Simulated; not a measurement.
**CuS (Cmcm): seeking the equilibrium cell**

Where does the pressure of CuS (Cmcm) vanish?

Computed with an electronic-structure code (DFT r²SCAN, scalar-relativistic, plane waves, PAW, unless a step's input says otherwise).

### Step 1. The structure to begin with

Symmetry: Cmcm, No. 63, orthorhombic system. The conventional cell has a = 3.763 Å, b = 6.568 Å, c = 16.225 Å, α = 90.00°, β = 90.00°, γ = 90.00°. Around Cu (site symmetry m2m) lie 3 S at 2.17 to 2.18 Å. Cu (site symmetry m) has 4 S at 2.28 to 2.33 Å as nearest neighbours. S (site symmetry m2m) has 5 Cu at 2.17 to 2.33 Å as nearest neighbours. S (site symmetry m) is surrounded by 1 S at 2.03 Å and 3 Cu at 2.28 to 2.32 Å.

Structure file:

```xyz
12
Lattice="1.8815 -3.2840 0.0000 1.8815 3.2840 0.0000 0.0000 0.0000 16.2250" Properties=species:S:1:pos:R:3 pbc="T T T"
Cu    1.8815   -0.9044   12.1688
Cu    1.8815    0.9044    4.0563
Cu    1.8815   -1.0693    1.7361
Cu    1.8815    1.0693    9.8486
Cu    1.8815    1.0693   14.4889
Cu    1.8815   -1.0693    6.3764
S     1.8815   -1.2689    4.0563
S     1.8815    1.2689   12.1688
S     1.8815   -3.2787    1.0173
S     1.8815    3.2787    9.1298
S     1.8815    3.2787   15.2077
S     1.8815   -3.2787    7.0952
```

Starting moments: Cu 1.00 μB.

### Step 2. First run, at the start cell

input.yaml reads:

```yaml
crystal:
  lattice:
    - [1.8815, -3.284, 0.0]
    - [1.8815, 3.284, 0.0]
    - [0.0, 0.0, 16.225]
  atoms:
    - { symbol: Cu, position: [0.6377, 0.3623, 0.75], spin: 1.0 }
    - { symbol: Cu, position: [0.3623, 0.6377, 0.25], spin: 1.0 }
    - { symbol: Cu, position: [0.6628, 0.3372, 0.107], spin: 1.0 }
    - { symbol: Cu, position: [0.3372, 0.6628, 0.607], spin: 1.0 }
    - { symbol: Cu, position: [0.3372, 0.6628, 0.893], spin: 1.0 }
    - { symbol: Cu, position: [0.6628, 0.3372, 0.393], spin: 1.0 }
    - { symbol: S, position: [0.6932, 0.3068, 0.25] }
    - { symbol: S, position: [0.3068, 0.6932, 0.75] }
    - { symbol: S, position: [0.9992, 0.0008, 0.0627] }
    - { symbol: S, position: [0.0008, 0.9992, 0.5627] }
    - { symbol: S, position: [0.0008, 0.9992, 0.9373] }
    - { symbol: S, position: [0.9992, 0.0008, 0.4373] }
basis:
  ecutwfc: 420
  ecutrho_ratio: 4
kpoints:
  mp_grid: { grid: [6, 6, 2] }
hamiltonian:
  xc: pbe
scf:
  occupations: { method: gaussian, width: 0.05 }
output:
  forces: true
  stress: true
  eigenvalues: true
  populations: true
magnetization:
  spin_polarized: true
relax:
  f_tol: 0.03
  max_steps: 60
  cell: { stress_tol: 0.3 }
```

Started as:

```
$ dft run input.yaml --threads 4 --pin off --max-ram 10240MiB --backend cpu --events-out ev --progress --plain --runs-dir out
```

Log:

```text
Warning: RAYON_NUM_THREADS=4 ignored (pool sized by the plan → 4); use --threads N
Engine: dft, x86_64-unknown-linux-gnu
Pseudopotentials: kind: paw
Pseudopotential: Cu, paw, valence charge 19, recommended cutoff 420 eV (normal), Cu.paw
Pseudopotential: S, paw, valence charge 6, recommended cutoff 420 eV (normal), S.paw
Functional definition: PBE
  parameter kappa = 0.804
  parameter beta = 0.06672455060314922
  exchange = pbe_x(kappa = kappa, mu = beta*pi^2/3)
  correlation = pbe_c(beta = beta)
Crystal: 12 atoms, lattice volume = 200.504 Å³
Basis set: ecut = 420 eV, 3927 PW (Γ), exchange–correlation on 54×54×240 points (8 copies of the dense FFT grid, shifted against one another)
Bands: 94, of which v1, the nominal top of the filled ones, is band 75 counted from 1 (74 counted from 0)
Symmetry: 8 space group operations
Space group: Cmcm (ITA 63), of the structure as read, at distance tolerance 5.9e-5 Å
Magnetic group: BNS 63.457 (UNI 555), of the structure as read, at distance tolerance 5.9e-5 Å
k-points: 26 of 72
Non-local potential: Cu, projectors of the file, l = 0: 3, l = 1: 2, l = 2: 3, l = 3: 1
Non-local potential: S, projectors of the file, l = 0: 2, l = 1: 2, l = 2: 2
PAW form: soft (Blöchl's): semilocal exchange-correlation on the pseudo side does not see the compensation charge
PAW one-centre angular grid: Cu, 590 points (default); XC on 64 Gauss nodes
PAW one-centre angular grid: S, 110 points (default); XC on 64 Gauss nodes
Initial density: superposition of atomic densities (chi_scale 0.1, normalization cell)
Starting moments: Σ|m| = 6 μB on 6 of 12 sites
Initial wavefunctions: pseudopotential atomic-orbital guess
Functional: x = pbe(κ = 0.804, μ = 0.2195149727645171), c = pbe(β = 0.06672455060314922)
SCF iter   1: F=—  HF=-45171.380363 eV  |F-HF|=—  |Δ(HF+E_count)|=         —  Δρ=1.40e-1 (↑1.40e-1 ↓4.03e-2)  dr2=4.67e1  dr2_m=5.45e0  M=1.513 μB ∫|m|=2.300 μB  β_m=0.30  ethr=3.10e-3  ⟨swp⟩=5.9  Hψ=18679  notcnv=0  defer=32
preconditioner: auto → Kerker (q_TF=auto, 2.599 Å⁻¹)  [metal: Δε(μ)=0.012 eV  Ē_g=8.693 eV  σ=0.050 eV  W_gap=0.14  n_scr=66 (ndim 8)  ℏωp=26.5 eV  f_vac=0.004  D(μ)=8.55/eV (n_scr^D=80)]
spin=Collinear: Kerker preconditioning applied to the charge; magnetization (m = ρ↑ − ρ↓) channel mixes plain (no charge-response kernel on spin).
SCF iter   2: F=—  HF=-45166.758063 eV  |F-HF|=—  |Δ(HF+E_count)|=    4.62e0  Δρ=6.57e-2 (↑4.78e-2 ↓6.57e-2)  dr2=1.92e0  dr2_m=5.32e0  M=0.891 μB ∫|m|=1.197 μB  β_m=0.30  ethr=3.10e-3  ⟨swp⟩=2.8  Hψ=10131  notcnv=0  defer=646
SCF iter   3: F=—  HF=-45165.898714 eV  |F-HF|=—  |Δ(HF+E_count)|=   8.59e-1  Δρ=5.13e-2 (↑5.13e-2 ↓2.96e-2)  dr2=2.40e0  dr2_m=2.71e0  M=0.889 μB ∫|m|=1.157 μB  β_m=0.30  ethr=1.28e-3  ⟨swp⟩=2.2  Hψ=9325  notcnv=0  defer=652
SCF iter   4: F=—  HF=-45165.395310 eV  |F-HF|=—  |Δ(HF+E_count)|=   5.03e-1  Δρ=3.27e-2 (↑3.27e-2 ↓3.07e-2)  dr2=3.73e-1  dr2_m=1.72e0  M=0.731 μB ∫|m|=0.922 μB  β_m=0.30  ethr=1.28e-3  ⟨swp⟩=2.0  Hψ=6851  notcnv=0  defer=652
SCF iter   5: F=—  HF=-45165.477498 eV  |F-HF|=—  |Δ(HF+E_count)|=   8.22e-2  Δρ=2.89e-2 (↑1.87e-2 ↓2.89e-2)  dr2=1.80e-1  dr2_m=1.03e0  M=0.663 μB ∫|m|=0.796 μB  β_m=0.30  ethr=2.49e-4  ⟨swp⟩=2.1  Hψ=7814  notcnv=0  defer=647
SCF iter   6: F=—  HF=-45165.611135 eV  |F-HF|=—  |Δ(HF+E_count)|=   1.34e-1  Δρ=2.45e-2 (↑1.24e-2 ↓2.45e-2)  dr2=2.29e-1  dr2_m=6.22e-1  M=0.550 μB ∫|m|=0.658 μB  β_m=0.30  ethr=1.20e-4  ⟨swp⟩=2.4  Hψ=6571  notcnv=0  defer=647
Mixer restart at iter 6: flushing history
spin-set hold released at iteration 6 (site moments contracting): the magnetisation degrees of freedom join the quasi-Newton model from the next iteration; the mixer history was flushed
SCF iter   7: F=—  HF=-45165.626021 eV  |F-HF|=—  |Δ(HF+E_count)|=   1.49e-2  Δρ=1.58e-2 (↑1.27e-2 ↓1.58e-2)  dr2=3.49e-2  dr2_m=3.71e-1  M=0.444 μB ∫|m|=0.544 μB  β_m=0.65  ethr=1.20e-4  ⟨swp⟩=2.0  Hψ=6114  notcnv=0  defer=647
SCF iter   8: F=—  HF=-45165.841872 eV  |F-HF|=—  |Δ(HF+E_count)|=   2.16e-1  Δρ=1.56e-2 (↑8.48e-3 ↓1.56e-2)  dr2=6.96e-1  dr2_m=2.60e-2  M=0.196 μB ∫|m|=0.235 μB  β_m=0.50  ethr=2.33e-5  ⟨swp⟩=2.4  Hψ=9013  notcnv=0  defer=647
SCF iter   9: F=—  HF=-45165.668332 eV  |F-HF|=—  |Δ(HF+E_count)|=   1.74e-1  Δρ=2.19e-3 (↑2.19e-3 ↓1.83e-3)  dr2=2.87e-2  dr2_m=1.44e-3  M=0.069 μB ∫|m|=0.099 μB  β_m=0.53  ethr=2.33e-5  ⟨swp⟩=2.2  Hψ=9545  notcnv=0  defer=647
SCF iter  10: F=—  HF=-45165.667946 eV  |F-HF|=—  |Δ(HF+E_count)|=   3.86e-4  Δρ=1.59e-3 (↑1.59e-3 ↓9.47e-4)  dr2=6.92e-3  dr2_m=6.01e-4  M=0.060 μB ∫|m|=0.082 μB  β_m=0.77  ethr=1.91e-5  ⟨swp⟩=2.0  Hψ=5805  notcnv=0  defer=647
SCF iter  11: F=—  HF=-45165.668972 eV  |F-HF|=—  |Δ(HF+E_count)|=   1.03e-3  Δρ=7.64e-4 (↑6.73e-4 ↓7.64e-4)  dr2=4.54e-3  dr2_m=5.60e-5  M=0.018 μB ∫|m|=0.025 μB  β_m=0.75  ethr=4.62e-6  ⟨swp⟩=2.0  Hψ=6420  notcnv=0  defer=647
SCF iter  12: F=—  HF=-45165.668604 eV  |F-HF|=—  |Δ(HF+E_count)|=   3.68e-4  Δρ=2.09e-4 (↑1.42e-4 ↓2.09e-4)  dr2=4.44e-4  dr2_m=1.08e-5  M=0.006 μB ∫|m|=0.008 μB  β_m=0.87  ethr=3.03e-6  ⟨swp⟩=2.4  Hψ=5831  notcnv=0  defer=647
SCF iter  13: F=—  HF=-45165.668681 eV  |F-HF|=—  |Δ(HF+E_count)|=   7.70e-5  Δρ=2.65e-4 (↑2.33e-4 ↓2.65e-4)  dr2=6.84e-4  dr2_m=1.03e-6  M=0.002 μB ∫|m|=0.003 μB  β_m=0.87  ethr=2.96e-7  ⟨swp⟩=2.2  Hψ=5778  notcnv=0  defer=647
SCF iter  14: F=—  HF=-45165.668634 eV  |F-HF|=—  |Δ(HF+E_count)|=   4.70e-5  Δρ=6.85e-5 (↑6.69e-5 ↓6.85e-5)  dr2=5.39e-5  dr2_m=3.27e-7  M=-0.002 μB ∫|m|=0.002 μB  β_m=0.92  ethr=2.96e-7  ⟨swp⟩=2.2  Hψ=5875  notcnv=0  defer=647
SCF iter  15: F=—  HF=-45165.668599 eV  |F-HF|=—  |Δ(HF+E_count)|=   3.50e-5  Δρ=2.03e-5 (↑2.03e-5 ↓1.58e-5)  dr2=1.24e-6  dr2_m=4.23e-7  M=-0.001 μB ∫|m|=0.002 μB  β_m=0.96  ethr=3.60e-8  ⟨swp⟩=1.0  Hψ=4241  notcnv=0  defer=647
SCF iter  16: F=—  HF=-45165.668600 eV  |F-HF|=—  |Δ(HF+E_count)|=   6.88e-7  Δρ=1.09e-5 (↑5.23e-6 ↓1.09e-5)  dr2=3.88e-7  dr2_m=2.37e-8  M=-0.000 μB ∫|m|=0.000 μB  β_m=0.98  ethr=8.29e-10  ⟨swp⟩=2.1  Hψ=7219  notcnv=0  defer=647
SCF iter  17: F=—  HF=-45165.668600 eV  |F-HF|=—  |Δ(HF+E_count)|=   3.57e-8  Δρ=5.35e-6 (↑5.35e-6 ↓4.00e-6)  dr2=1.65e-7  dr2_m=1.82e-9  M=0.000 μB ∫|m|=0.000 μB  β_m=0.99  ethr=2.58e-10  ⟨swp⟩=2.0  Hψ=6527  notcnv=0  defer=647
iter 18 did not close the SCF: its close was put off until two iterations running show no level that it waits for move by more than its bar (scf_convergence_deferred on its scf_iter line)
SCF iter  18: F=-45165.668600 eV  HF=-45165.668600 eV  |F-HF|=6.82e-8  |Δ(HF+E_count)|=  1.46e-11  Δρ=2.76e-6 (↑2.76e-6 ↓2.65e-6)  dr2=5.16e-8  dr2_m=1.44e-10  M=0.000 μB ∫|m|=0.000 μB  β_m=0.87  ethr=6.67e-11  ⟨swp⟩=9.4  Hψ=20324  notcnv=0
iter 19 did not close the SCF: its close was put off until two iterations running show no level that it waits for move by more than its bar (scf_convergence_deferred on its scf_iter line)
SCF iter  19: F=-45165.668600 eV  HF=-45165.668600 eV  |F-HF|=8.39e-9  |Δ(HF+E_count)|=   7.20e-9  Δρ=1.17e-6 (↑1.05e-6 ↓1.17e-6)  dr2=9.57e-9  dr2_m=9.31e-12  M=-0.000 μB ∫|m|=0.000 μB  β_m=0.79  ethr=3.44e-11  ⟨swp⟩=1.5  Hψ=12941  notcnv=0
SCF iter  20: F=-45165.668600 eV  HF=-45165.668600 eV  |F-HF|=3.33e-9  |Δ(HF+E_count)|=  1.96e-10  Δρ=7.10e-7 (↑7.10e-7 ↓7.05e-7)  dr2=3.67e-9  dr2_m=7.95e-12  M=0.000 μB ∫|m|=0.000 μB  ethr=6.38e-12  ⟨swp⟩=1.0  Hψ=9337  notcnv=0
WARN: the starting moments were not kept: the SCF closed with an absolute magnetisation of 4.4e-6 μB, where they sum to 6 μB in size (6 sites). That is at most 0.1 of that sum. Measured as dr2_m measures the in/out step, that magnetisation stands 2.8e-12 eV from none, at or under the dr2_threshold of 1.0e-7 eV: it is no larger than a step whose dr2_m would equal this threshold. The system may hold no moment; this SCF shows only that its start led to no more than that. To try another start: raise the starting moments (crystal.atoms[].spin, magnetization.per_species, magnetization.initial_magnetization, or on a non-collinear deck that types none of these the spinor_matrix: blocks that start its atoms; where the total moment is fixed, keep their sum and leave initial_magnetization as it is; typed ones take the place of any that the run laid by itself, positive ones on a crystal's lanthanoids without a Hubbard term where scf.initial_density.shell_occupations: [] is typed) or, if the notice of its spin-set hold's release reads "site moments contracting" or "site moments show no strong build", lengthen the hold (scf.mixing.spin_hold: { on: { confirm: 4 } }). Each may lead to a state that holds a moment. A second SCF, from the converged charge density, with the starting moments and any scf.initial_density.shell_occupations laid on it anew, would have followed, and was not run: the deck does not ask for one (magnetization.retry_lost_moments is false, the default). To let it run, set magnetization.retry_lost_moments: true and run the deck again, where that key's refused combinations let it; where memory then withholds it, that run's warning says so.
SCF 1 converged in 20 iterations: F = -45165.668600 eV  dr2 = 3.67e-9
relax step   1: F+E_penalty+E_count = -45165.66859992 eV  Δ(F+E_penalty+E_count) = +0.000e0 eV  max|allowed force component| = 1.041e0 eV/Å  Δτ_max = 0.0000 Å  P = +3.144 GPa  Ω = 200.504 Å³  (20 SCF iters, dr2 threshold 1.00e-7 eV, accepted)
[... from here on, the SCF cycles and remarks between the steps are left out ...]
relax step   2: F+E_penalty+E_count = -45165.77889312 eV  Δ(F+E_penalty+E_count) = -1.103e-1 eV  max|allowed force component| = 2.070e-1 eV/Å  Δτ_max = 0.0237 Å  P = +1.041 GPa  Ω = 204.349 Å³  energy of the carried Pulay correction = -1.308e-3 eV  (10 SCF iters, dr2 threshold 1.20e-6 eV, accepted)
relax step   3: F+E_penalty+E_count = -45165.79126246 eV  Δ(F+E_penalty+E_count) = -1.237e-2 eV  max|allowed force component| = 5.074e-2 eV/Å  Δτ_max = 0.0094 Å  P = +0.146 GPa  Ω = 206.254 Å³  energy of the carried Pulay correction = -1.947e-3 eV  (9 SCF iters, dr2 threshold 1.20e-6 eV, accepted)
relax step   4: F+E_penalty+E_count = -45165.79546618 eV  Δ(F+E_penalty+E_count) = -4.204e-3 eV  max|allowed force component| = 1.703e-2 eV/Å  Δτ_max = 0.0641 Å  P = -0.056 GPa  Ω = 206.627 Å³  energy of the carried Pulay correction = -2.071e-3 eV  (10 SCF iters, dr2 threshold 2.34e-7 eV, accepted)
relax step   5: F+E_penalty+E_count = -45165.79699670 eV  Δ(F+E_penalty+E_count) = -1.531e-3 eV  max|allowed force component| = 3.411e-2 eV/Å  Δτ_max = 0.0562 Å  P = -0.031 GPa  Ω = 206.307 Å³  energy of the carried Pulay correction = -1.965e-3 eV  (14 SCF iters, accepted)
relax step   6: F+E_penalty+E_count = -45165.79819186 eV  Δ(F+E_penalty+E_count) = -1.195e-3 eV  max|allowed force component| = 3.462e-2 eV/Å  Δτ_max = 0.0684 Å  P = -0.071 GPa  Ω = 206.138 Å³  energy of the carried Pulay correction = -1.908e-3 eV  (11 SCF iters, dr2 threshold 7.27e-8 eV, accepted)
relax step   7: F+E_penalty+E_count = -45165.79941716 eV  Δ(F+E_penalty+E_count) = -1.225e-3 eV  max|allowed force component| = 1.631e-2 eV/Å  Δτ_max = 0.0239 Å  P = +0.063 GPa  Ω = 205.603 Å³  energy of the carried Pulay correction = -1.729e-3 eV  (10 SCF iters, dr2 threshold 7.49e-8 eV, accepted)
relax step   8: F+E_penalty+E_count = -45165.80103266 eV  Δ(F+E_penalty+E_count) = -1.615e-3 eV  max|allowed force component| = 1.621e-2 eV/Å  Δτ_max = 0.0000 Å  P = +0.056 GPa  Ω = 205.603 Å³  stress off target by 1.54e-1 GPa  SCF on the basis re-selected at this cell (its energy is not comparable with the rows above)  (8 SCF iters)
basis re-selected at this cell: Δ(F+E_penalty+E_count) = -1.615e-3 eV, ΔP = -0.008 GPa vs the last step (what re-selecting the basis moved, of the pressure what is left beyond the Pulay correction that the steps carried, after the strain that the cell walked since its last selection, with what the two solves' SCF thresholds leave and, on support functions, any second-order correction that the steps lacked; it is no measure of the basis error at this ecutwfc). This SCF's stress stands 1.54e-1 GPa from its target on what of the cell is left free (relax.cell.stress_tol is 3.00e-1 GPa) and its largest allowed force component is 1.62e-2 eV/Å (relax.f_tol is 3.00e-2 eV/Å): within both
SCF converged after 8 iterations
Magnetization: -0.0000 μB (75.0000 up, 75.0000 down)
Absolute magnetization: 0.0000 μB (∫|ρ↑−ρ↓|, with the PAW one-centre terms)
Spin contamination: 0.0000 ħ² per cell (⟨S²⟩ above its minimum at these occupations)
Per-site moments (μB) at R_I (Å): [(1.0229193897519575e-9, 0.9035023492465176), (1.0229195824536849e-9, 0.9035023492465176), (-1.0314745271491876e-9, 0.9469875382112801), (-1.0314746545650874e-9, 0.9469875382112802), (-1.0314742972833626e-9, 0.9469875382112801), (-1.0314744411286502e-9, 0.9469875382112801), (3.703282466552787e-10, 0.9035023492465176), (3.7032835018944395e-10, 0.9035023492465176), (-1.0618908873739757e-9, 0.8763586802341127), (-1.0618910008582045e-9, 0.8763586802341111), (-1.0618910715195839e-9, 0.8763586802341127), (-1.0618908357538199e-9, 0.8763586802341111)]
Free energy (F): -45165.801033 eV
Harris-Foulkes:  -45165.801033 eV  (|F-HF|=1.25e-9)
Internal energy: -45165.793251 eV  (E = F + TS)
E sigma→0 (E₀):  -45165.797142 eV
Entropy (-TS):   -0.007781 eV (-0.648 meV/atom)
Fermi energy:    9.019745 eV
--- Per-component energies (eV) ---
  E_band       = -2917.253255
  E_kinetic    = 2438.630645
  E_local      = -33787.909207  (includes V_loc(G=0)·N_el)
  E_nonlocal   = 2536.321312
  E_hartree    = 14942.648839
  E_xc         = -1114.308475
  E_vxc        = -1210.711268  (∫ρ·V_xc dr)
  E_paw        = -13600.025076  (= ΣΔE_a)
  E_vpaw       = -2778.879456  (= ΣTr[D̂ρ^β])
  E_aug_tail   = 0.001717  (compensation charges beyond the density's cutoff)
  E_ewald      = -16581.153006
  E_smearing   = -0.007781  (= −TS)
  E_closure    = -0.000000  (closes the sum)
  Σ components = -45165.801033   (vs F -45165.801033, Δ=0.00e0)
--- Forces (eV/Å), atoms counted from 1 ---
  atom   1  Cu    -0.00000000    -0.01270308    -0.00000000
  atom   2  Cu     0.00000000     0.01270308     0.00000000
  atom   3  Cu     0.00000000    -0.00911474     0.00991060
  atom   4  Cu    -0.00000000     0.00911474     0.00991060
  atom   5  Cu    -0.00000000     0.00911474    -0.00991060
  atom   6  Cu     0.00000000    -0.00911474    -0.00991060
  atom   7  S     -0.00000000    -0.01620631    -0.00000000
  atom   8  S      0.00000000     0.01620631     0.00000000
  atom   9  S     -0.00000000    -0.00903733    -0.01140825
  atom  10  S      0.00000000     0.00903733    -0.01140825
  atom  11  S      0.00000000     0.00903733     0.01140825
  atom  12  S     -0.00000000    -0.00903733     0.01140825
  max |Σ_I F_I| component: 6.94e-18 eV/Å
--- Stress (GPa, compression-positive) ---
       -0.022975       0.000000      -0.000000
        0.000000       0.036326       0.000000
       -0.000000       0.000000       0.154476
  P = ⅓ Tr σ = 0.0559 GPa (0.559 kbar)
--- Band table (eV; the first three rows and the last of 52) ---
  k-point 0 ↑: bands = ["-103.1484", "-103.1484", "-103.0725", "-103.0725", "-103.0725", "-103.0725", "-60.6275", "-60.6275", "-60.5817", "-60.5817", "-60.4800", "-60.4799", "-60.4799", "-60.4799", "-60.4759", "-60.4759", "-60.4759", "-60.4759", "-60.4252", "-60.4251", "-60.4248", "-60.4248", "-60.3950", "-60.3950", "-6.5584", "-6.5307", "-4.9568", "-4.8186", "-3.4048", "-3.2217", "2.2279", "2.7347", "3.9996", "4.2246", "4.2534", "4.2919", "4.3380", "4.4386", "4.4715", "4.4920", "4.5060", "4.5231", "5.2527", "5.2816", "5.2824", "5.2847", "6.4683", "6.4886", "6.6177", "6.6569", "6.7175", "6.7182", "6.7245", "6.7397", "6.7886", "6.8204", "6.8398", "6.8443", "6.8629", "6.9543", "6.9613", "7.0089", "7.4204", "8.2353", "8.3492", "8.4071", "8.4081", "8.4286", "9.3535", "9.5286", "9.5351", "9.7544", "9.7669", "9.8248", "9.9305", "9.9649", "10.0287", "11.1290", "11.1877", "11.4993", "11.8642", "12.5391", "13.1510", "13.7953", "14.5200", "14.8076", "15.1807", "15.3571", "15.4047", "15.4410", "15.6028", "15.7112", "15.8863", "16.0661"]
[... 3 lines left out ...]
--- Relaxed structure (7 steps of the walk, 7 accepted, 1 SCFs on fresh bases) ---
  F+E_penalty+E_count = -45165.80103266 eV   max|allowed force component| = 1.621e-2 eV/Å   (the final SCF, on the basis selected at the relaxed cell)
  cell:  # Å, volume = 205.6031 Å³
    - [1.886280060107686, -3.3288427898855417, 0.0]
    - [1.886280060107686, 3.3288427898855417, 0.0]
    - [0.0, 0.0, 16.37194490456218]
  atoms:
    - { symbol: Cu, position: [0.6071083653401007, 0.3928916346598992, 0.7499999999999999] }
    - { symbol: Cu, position: [0.3928916346598992, 0.6071083653401007, 0.25] }
    - { symbol: Cu, position: [0.6573503009949233, 0.3426496990050766, 0.10789287152226533] }
    - { symbol: Cu, position: [0.3426496990050766, 0.6573503009949233, 0.6078928715222653] }
    - { symbol: Cu, position: [0.3426496990050766, 0.6573503009949233, 0.8921071284777345] }
    - { symbol: Cu, position: [0.6573503009949233, 0.3426496990050766, 0.39210712847773466] }
    - { symbol: S, position: [0.7218811459851568, 0.27811885401484304, 0.25] }
    - { symbol: S, position: [0.27811885401484304, 0.7218811459851568, 0.7499999999999999] }
    - { symbol: S, position: [0.9918209758616876, 0.008179024138312285, 0.06479720859921016] }
    - { symbol: S, position: [0.008179024138312285, 0.9918209758616876, 0.5647972085992101] }
    - { symbol: S, position: [0.008179024138312285, 0.9918209758616876, 0.9352027914007897] }
    - { symbol: S, position: [0.9918209758616876, 0.008179024138312285, 0.43520279140078977] }
--- Löwdin populations: 12 sites ---
  site symbol       q [e]    m [muB]
     0     Cu     18.3823     0.0000
     1     Cu     18.3823     0.0000
     2     Cu     18.3562    -0.0000
     3     Cu     18.3562    -0.0000
     4     Cu     18.3562    -0.0000
     5     Cu     18.3562    -0.0000
     6      S      6.7028     0.0000
     7      S      6.7028     0.0000
     8      S      6.3045    -0.0000
     9      S      6.3045    -0.0000
    10      S      6.3045    -0.0000
    11      S      6.3045    -0.0000
  spilling = 0.007914 (of n_electrons = 150.000000)
```

Wall time 83 s (4 threads of Intel Xeon 6975P-C (Granite Rapids), shared host); peak memory 1.3 GiB.

The steps of the relaxation:

```csv
step,energy from step 1 (meV/atom),largest force component (eV/Å),pressure (GPa),volume (Å³/atom)
1,0.0,1.041,3.14,16.709
2,-9.2,0.207,1.04,17.029
3,-10.2,0.051,0.15,17.188
4,-10.6,0.017,-0.06,17.219
5,-10.7,0.034,-0.03,17.192
6,-10.8,0.035,-0.07,17.178
7,-10.9,0.016,0.06,17.134
8,-11.0,0.016,0.06,17.134
```

Step 1 is the start. Step 8 repeats the geometry before it on a plane-wave basis chosen anew for the final cell, which shifts the energy by -0.1 meV/atom.

Read off: volume 17.134 Å³/atom, pressure 0.06 GPa, a metal on this mesh, no moment left.

(Continued in part 2 of 3.)
